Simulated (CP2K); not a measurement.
# PBE/TZV2P-MOLOPT-PBE-GTH (core potential) run of AsF3 (arsenic trifluoride)

What is the energy change on altering one bond length of AsF3 (arsenic trifluoride) at PBE/TZV2P-MOLOPT-PBE-GTH (core potential)? 

The results are computed with CP2K 2026.2.

4 further runs of the same task are left out: 2 that didn't finish, 2 set aside as unsound or not needed.

**The experiment to reproduce.**

From NIST CCCBDB, for the gas: dipole moment 2.59 D.

The runs below are set against these values where they give the same quantity.

### Step 1. The system as given

The species is AsF3 (4 atoms), meant as a singlet with charge 0. SMILES: `F[As](F)F`. Geometry: relaxed at PBE0-D4/def2-TZVP.

Bond lengths: F1–As2 1.715 Å, As2–F3 1.715 Å, As2–F4 1.715 Å. Angles: F1–As2–F3 95.9°, F1–As2–F4 95.9°, F3–As2–F4 95.9°.

### Step 2. A single-point energy at PBE/TZV2P-MOLOPT-PBE-GTH (core potential)

File job.inp:

```
&GLOBAL
  PROJECT job
  RUN_TYPE ENERGY
  PRINT_LEVEL MEDIUM
&END GLOBAL
&FORCE_EVAL
  METHOD QS
  &DFT
    BASIS_SET_FILE_NAME BASIS_MOLOPT_UZH
    POTENTIAL_FILE_NAME POTENTIAL_UZH
    ! Quickstep
    &QS
      METHOD GPW
      EPS_DEFAULT 1.0E-10
    &END QS
    ! real-space grids
    &MGRID
      CUTOFF 400
      REL_CUTOFF 50
      NGRIDS 4
    &END MGRID
    &POISSON
      PERIODIC NONE
      POISSON_SOLVER MULTIPOLE
    &END POISSON
    &SCF
      SCF_GUESS ATOMIC
      EPS_SCF 1.0E-06
      MAX_SCF 80
      ADDED_MOS 3
      &DIAGONALIZATION
        ALGORITHM STANDARD
      &END DIAGONALIZATION
      &MIXING
        METHOD DIRECT_P_MIXING
        ALPHA 0.4
      &END MIXING
    &END SCF
    ! functional
    &XC
      &XC_FUNCTIONAL PBE
      &END XC_FUNCTIONAL
    &END XC
    &PRINT
      &MOMENTS
        PERIODIC F
        REFERENCE COM
        MAX_MOMENT 1
      &END MOMENTS
      &MO ON
        ENERGIES T
        OCCUPATION_NUMBERS T
        NDIGITS 6
        &EACH
          QS_SCF 0
        &END EACH
        ADD_LAST NUMERIC
      &END MO
      &HIRSHFELD OFF
      &END HIRSHFELD
    &END PRINT
  &END DFT
  &SUBSYS
    ! vacuum box
    &CELL
      ABC 8.7 8.8 9.5
      PERIODIC NONE
    &END CELL
    &COORD
      F     -0.445870     0.395590     1.362650
      As    -0.461950    -0.457240    -0.125630
      F      1.203970    -0.865930    -0.112740
      F     -0.296160     0.927580    -1.124280
    &END COORD
    &TOPOLOGY
      &CENTER_COORDINATES
      &END CENTER_COORDINATES
    &END TOPOLOGY
    &KIND F
      BASIS_SET TZV2P-MOLOPT-PBE-GTH-q7
      POTENTIAL GTH-PBE-q7
    &END KIND
    &KIND As
      BASIS_SET TZV2P-MOLOPT-PBE-GTH-q5
      POTENTIAL GTH-PBE-q5
    &END KIND
  &END SUBSYS
&END FORCE_EVAL
```

On the command line:

```bash
$ OMP_NUM_THREADS=1 cp2k.psmp -i job.inp -o job.out
```

What it wrote:

```text
CP2K| version string:                                       CP2K version 2026.2
[...]
 GLOBAL| Method name                                                        CP2K
[...]
 GLOBAL| Run type                                                         ENERGY
[...]
 DFT| Spin restricted Kohn-Sham (RKS) calculation                            RKS
 DFT| Multiplicity                                                             1
[...]
 DFT| Charge                                                                   0
[...]
 FUNCTIONAL| PBE:
 QS| Method:                                                                 GPW
[...]
 QS| Density cutoff [a.u.]:                                                200.0
[...]
 QS| Relative density cutoff [a.u.]:                                        25.0
[...]
                             - Atoms:                                          4
[...]
                             - Spherical basis functions:                    116
[...]
 Number of electrons:                                                         26
[...]
     1 P_Mix/Diag. 0.40E+00    0.7     0.92446102       -79.0425200256 -7.90E+01
[...]
    13 DIIS/Diag.  0.12E-05    0.7     0.00000078       -79.0980427166 -1.78E-12
  *** SCF run converged in    13 steps ***
[...]
  Overlap energy of the core charge distribution:               0.00000027870578
  Self energy of the core charge distribution:               -206.60699886234013
  Core Hamiltonian energy:                                     57.46101328881340
  Hartree energy:                                              85.63053857883193
  Exchange-correlation energy:                                -15.58259600063028
  Total energy:                                               -79.09804271661930
[...]
                     Mulliken Population Analysis
 #  Atom  Element  Kind  Atomic population                           Net charge
       1     F        1          7.274729                             -0.274729
       2     As       2          4.176386                              0.823614
       3     F        1          7.274298                             -0.274298
       4     F        1          7.274587                             -0.274587
 # Total charge                             26.000000                  0.000000
[...]
  Dipole moment [Debye]
    X= -0.1702426E+01 Y= -0.1694300E+01 Z= -0.4691141E+00  Total=      2.4472381
 ENERGY| Total FORCE_EVAL ( QS ) energy [hartree]            -79.098042716619304
[...]
```

Run time: 9.6 s. Hardware: 1 thread of Arm Neoverse V2, shared host; peak memory 0.62 GiB.

### Step 3. The distorted shape

File run.inp:

```
&FORCE_EVAL
 METHOD Quickstep
 &DFT
  BASIS_SET_FILE_NAME BASIS_MOLOPT_UZH
  POTENTIAL_FILE_NAME POTENTIAL_UZH
  CHARGE 0
  MULTIPLICITY 1
  &QS
   METHOD GPW
   EPS_DEFAULT 1.0E-10
  &END QS
  &MGRID
   CUTOFF 400
   REL_CUTOFF 50
   NGRIDS 4
  &END MGRID
  &POISSON
   PERIODIC NONE
   POISSON_SOLVER MULTIPOLE
  &END POISSON
  &SCF
   SCF_GUESS ATOMIC
   EPS_SCF 1.0E-06
   MAX_SCF 30
   &OT ON
    MINIMIZER DIIS
    PRECONDITIONER FULL_ALL
   &END OT
   &OUTER_SCF
    EPS_SCF 1.0E-06
    MAX_SCF 8
   &END OUTER_SCF
  &END SCF
  &XC
   &XC_FUNCTIONAL PBE
   &END XC_FUNCTIONAL
  &END XC
  &PRINT
   &MOMENTS
    PERIODIC F
    REFERENCE COM
    MAX_MOMENT 1
   &END MOMENTS
   &MO_CUBES
    NLUMO 1
    NHOMO -1
    WRITE_CUBE F
   &END MO_CUBES
   &HIRSHFELD OFF
   &END HIRSHFELD
  &END PRINT
 &END DFT
 &SUBSYS
  &CELL
   ABC [angstrom] 8.7 8.8 9.7
   PERIODIC NONE
  &END CELL
  &COORD
   F      3.535532     4.892692     6.205088
   As     3.517040     3.911935     4.493562
   F      5.182960     3.503245     4.506452
   F      3.682830     5.296755     3.494912
  &END COORD
  &KIND F
   BASIS_SET TZV2P-MOLOPT-PBE-GTH-q7
   POTENTIAL GTH-PBE-q7
  &END KIND
  &KIND As
   BASIS_SET TZV2P-MOLOPT-PBE-GTH-q5
   POTENTIAL GTH-PBE-q5
  &END KIND
 &END SUBSYS
&END FORCE_EVAL
&GLOBAL
 PROJECT run
 RUN_TYPE ENERGY
 PRINT_LEVEL MEDIUM
&END GLOBAL
```

On the command line:

```bash
$ OMP_NUM_THREADS=1 cp2k.psmp -i run.inp > run.out 2>&1
```

What it wrote:

```text
CP2K| version string:                                       CP2K version 2026.2
[...]
 GLOBAL| Method name                                                        CP2K
[...]
 GLOBAL| Run type                                                         ENERGY
[...]
 DFT| Spin restricted Kohn-Sham (RKS) calculation                            RKS
 DFT| Multiplicity                                                             1
[...]
 DFT| Charge                                                                   0
[...]
 FUNCTIONAL| PBE:
 QS| Method:                                                                 GPW
[...]
 QS| Density cutoff [a.u.]:                                                200.0
[...]
 QS| Relative density cutoff [a.u.]:                                        25.0
[...]
                             - Atoms:                                          4
[...]
                             - Spherical basis functions:                    116
[...]
 Number of electrons:                                                         26
[...]
     1 OT DIIS     0.15E+00    0.7     0.16162875       -76.6189336829 -7.66E+01
[...]
     7 OT DIIS     0.15E+00    0.7     0.00000049       -79.0850614854 -2.23E-09
  *** SCF run converged in     7 steps ***
[...]
  Overlap energy of the core charge distribution:               0.00000018616259
  Self energy of the core charge distribution:               -206.60699886234013
  Core Hamiltonian energy:                                     57.19144885333253
  Hartree energy:                                              85.83669848693667
  Exchange-correlation energy:                                -15.50621014947121
  Total energy:                                               -79.08506148537954
[...]
                     Mulliken Population Analysis
 #  Atom  Element  Kind  Atomic population                           Net charge
       1     F        1          7.408804                             -0.408804
       2     As       2          4.074284                              0.925716
       3     F        1          7.258294                             -0.258294
       4     F        1          7.258619                             -0.258619
 # Total charge                             26.000000                 -0.000000
[...]
  Dipole moment [Debye]
    X= -0.1609742E+01 Y= -0.2297560E+01 Z= -0.1667936E+01  Total=      3.2637494
[...]
 HOMO - LUMO gap [eV] :    5.643893
 ENERGY| Total FORCE_EVAL ( QS ) energy [hartree]            -79.085061485379541
[...]
```

It took 27 s on 1 thread of Arm Neoverse V2, shared host; peak memory 0.62 GiB.

### Step 4. What came out

At PBE/TZV2P-MOLOPT-PBE-GTH (core potential):

| quantity | value |
| --- | --- |
| first shape: total energy | -79.09804 Eh |
| first shape: dipole moment | 2.45 D |
| first shape: HOMO energy | -8.56 eV |
| first shape: LUMO energy | -1.86 eV |
| first shape: HOMO–LUMO gap | 6.70 eV |
| distorted shape: total energy | -79.08506 Eh |
| distorted shape: dipole moment | 3.26 D |
| distorted shape: HOMO energy | -8.65 eV |
| distorted shape: LUMO energy | -3.01 eV |
| distorted shape: HOMO–LUMO gap | 5.64 eV |
| energy change with the F1–As2 bond stretched from 1.715 to 1.973 Å | 0.353 eV |

**Reading.** With the F1–As2 bond stretched from 1.715 to 1.973 Å the energy rises by 0.35 eV (8.1 kcal/mol). The first shape isn't relaxed at this level, so the change isn't measured from a minimum. The measured dipole moment is 2.59 D (NIST CCCBDB); the computed value is 0.14 D (6 %) too low.
